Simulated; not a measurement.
Debugging a conversion between chain and input file of Rb₂GaAuF₆, space group Fm-3m (unnamed code through its Python package).

The script, `convert_rb2gaauf6.py`:
```python
# -*- coding: utf-8 -*-
"""Chain to YAML and back, for Rb2GaAuF6."""

from pathlib import Path
import logging
import sys

import dft as az
import numpy as np

logging.basicConfig(stream=sys.stdout, format="%(levelname)s %(message)s")
log = logging.getLogger("rb2gaauf6")
log.setLevel(logging.INFO)

params = {
    "smearing": "fermi_dirac",
    "smearing_width": 0.05,
    "xc": "r2scan",
}


def main():
    vectors = np.array([
        [0.0, 4.437177, 4.437177],
        [4.437177, 0.0, 4.437177],
        [4.437177, 4.437177, 0.0],
    ])
    xtal = (
        az.Lattice.of(vectors)
        .atom("Rb", (0.25, 0.25, 0.25))
        .atom("Rb", (0.75, 0.75, 0.75))
        .atom("Ga", (0.0, 0.0, 0.0))
        .atom("Au", (0.5, 0.5, 0.5))
        .atom("F", (0.217852, 0.217852, 0.782148))
        .atom("F", (0.217852, 0.782148, 0.782148))
        .atom("F", (0.782148, 0.782148, 0.217852))
        .atom("F", (0.217852, 0.782148, 0.217852))
        .atom("F", (0.782148, 0.217852, 0.782148))
        .atom("F", (0.782148, 0.217852, 0.217852))
    )

    calc = (
        xtal.calculation()
        .basis(10 * az.bohr)
        .occupations(params["smearing"], width=params["smearing_width"])
        .functional(params["xc"])
        .kpoints(4)
        .forces()
        .stress()
    )
    Path("written.yaml").write_text(calc.to_yaml())
    back = az.Calculation.from_yaml("written.yaml")
    print(back.to_python())
    print("same input:", back.to_yaml() == calc.to_yaml())


if __name__ == "__main__":
    main()
```

```console
$ python convert_rb2gaauf6.py
Traceback (most recent call last):
  File "convert_rb2gaauf6.py", line 58, in <module>
    main()
    ~~~~^^
  File "convert_rb2gaauf6.py", line 44, in main
    .basis(10 * az.bohr)
     ~~~~~^^^^^^^^^^^^^^
  ...
dft.errors.InputError: .basis: cutoff is an energy (a number in eV, or e.g. 30 * az.Ry), got a length: Length(angstrom=5.291772109029999)
$ echo $?
1
```
(Library frames cut from the traceback.)

Why does it end like this?

The fault: the cutoff is given as a length, not an energy. The change:

```diff
--- before
+++ after
@@ -43,3 +43,3 @@
         xtal.calculation()
-        .basis(10 * az.bohr)
+        .basis(39 * az.Ry)
         .occupations(params["smearing"], width=params["smearing_width"])
```

The mended script runs so:

```console
$ python convert_rb2gaauf6.py
(
    az.Lattice.of(((0.0, 4.437177, 4.437177), (4.437177, 0.0, 4.437177), (4.437177, 4.437177, 0.0)))
    .atom("Rb", (0.25, 0.25, 0.25))
    .atom("Rb", (0.75, 0.75, 0.75))
    .atom("Ga", (0.0, 0.0, 0.0))
    .atom("Au", (0.5, 0.5, 0.5))
    .atom("F", (0.217852, 0.217852, 0.782148))
    .atom("F", (0.217852, 0.782148, 0.782148))
    .atom("F", (0.782148, 0.782148, 0.217852))
    .atom("F", (0.217852, 0.782148, 0.217852))
    .atom("F", (0.782148, 0.217852, 0.782148))
    .atom("F", (0.782148, 0.217852, 0.217852))
    .calculation()
    .basis(cutoff=530.622031796766)
    .kpoints(4, 4, 4)
    .functional("r2scan")
    .occupations(method="fermi_dirac", width=0.05)
    .forces()
    .stress()
)

same input: True
```

`written.yaml`, as written:
```yaml
crystal:
  lattice:
    - [0.0, 4.437177, 4.437177]
    - [4.437177, 0.0, 4.437177]
    - [4.437177, 4.437177, 0.0]
  atoms:
    - { symbol: Rb, position: [0.25, 0.25, 0.25] }
    - { symbol: Rb, position: [0.75, 0.75, 0.75] }
    - { symbol: Ga, position: [0.0, 0.0, 0.0] }
    - { symbol: Au, position: [0.5, 0.5, 0.5] }
    - { symbol: F, position: [0.217852, 0.217852, 0.782148] }
    - { symbol: F, position: [0.217852, 0.782148, 0.782148] }
    - { symbol: F, position: [0.782148, 0.782148, 0.217852] }
    - { symbol: F, position: [0.217852, 0.782148, 0.217852] }
    - { symbol: F, position: [0.782148, 0.217852, 0.782148] }
    - { symbol: F, position: [0.782148, 0.217852, 0.217852] }
basis:
  ecutwfc: 530.622031796766
kpoints:
  mp_grid:
    grid: [4, 4, 4]
hamiltonian:
  xc: r2scan
scf:
  occupations:
    method: fermi_dirac
    width: 0.05
output:
  forces: true
  stress: true
```

The input is only written out: it wasn't run, and its settings aren't tested. The structure comes from a database and needn't be a stable phase.
